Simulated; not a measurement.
Program: an electronic-structure code.

Input file:

```yaml
crystal:
  lattice:
    - [8.894934, 4.447467, 4.447467]
    - [4.447467, 8.894934, 4.447467]
    - [4.447467, 4.447467, 8.894934]
  atoms:
    - { symbol: Na, position: [0.29647676, 0.29316253, 0.1235695] }
    - { symbol: Sc, position: [-0.02968717, 0.10196107, -0.01360757] }
    - { symbol: Tl, position: [0.07616786, 0.01325067, 0.25262375] }
    - { symbol: Tl, position: [0.3313581, 0.37252261, 0.42247272] }
    - { symbol: F, position: [0.71016247, 0.58949149, 0.36521244] }
    - { symbol: F, position: [0.68115585, 0.1878207, 0.06070482] }
    - { symbol: F, position: [0.21833162, 0.94009794, 0.46814473] }
    - { symbol: F, position: [0.36068893, 0.56339444, -0.00635192] }
    - { symbol: F, position: [0.32525893, 0.35759622, 0.87607727] }
    - { symbol: F, position: [0.14980824, 0.15814569, 0.5709964] }
    - { symbol: Na, position: [0.63019586, 0.86545985, 0.79375108] }
    - { symbol: Sc, position: [0.40306856, 0.6145358, 0.51640446] }
    - { symbol: Tl, position: [0.72952823, 0.75259552, 0.41033136] }
    - { symbol: Tl, position: [0.8254127, 0.98915332, 0.8424367] }
    - { symbol: F, position: [0.26887132, 0.8463079, 1.01876676] }
    - { symbol: F, position: [0.04146889, 0.66377205, 0.63742466] }
    - { symbol: F, position: [0.82048636, 0.46422264, 0.8272399] }
    - { symbol: F, position: [0.65431626, 0.26033961, 0.52015238] }
    - { symbol: F, position: [0.71535873, 0.96876086, 0.42822997] }
    - { symbol: F, position: [0.66443466, 0.63544032, 0.09460632] }
basis:
  ecutwfc: 500.0
kpoints:
  mp_grid: { grid: [2, 2, 2] }
hamiltonian:
  xc: r2scan
  dispersion: d3bj
scf:
  occupations: { method: fermi_dirac, width: 0.36 }
  lower_state_search: "off"
  max_iter: 61
md:
  timestep: 1.5
  n_steps: 25
  ensemble: nvt_langevin
  initial_velocities: maxwell_boltzmann
  seed: 717838
  friction: 0.02
```

Command:

```bash
$ dft run input.yaml --threads 4 --pin off --max-ram 10240MiB --backend cpu --events-out ev --progress --plain --runs-dir out
```

Does this input run?

The program refused the input.

```
Error: invalid value for `md.temperature`: is required — the nvt_* ensembles, npt_langevin and the maxwell_boltzmann velocity draw need a target temperature in K
```

Run time: the r2SCAN-D3(BJ) dynamics run behind this (20 atoms in its input) lasted 0.03 s of wall time on 4 threads of Intel Xeon Platinum 8488C (Sapphire Rapids). The host was shared with other jobs. The program was a development build.
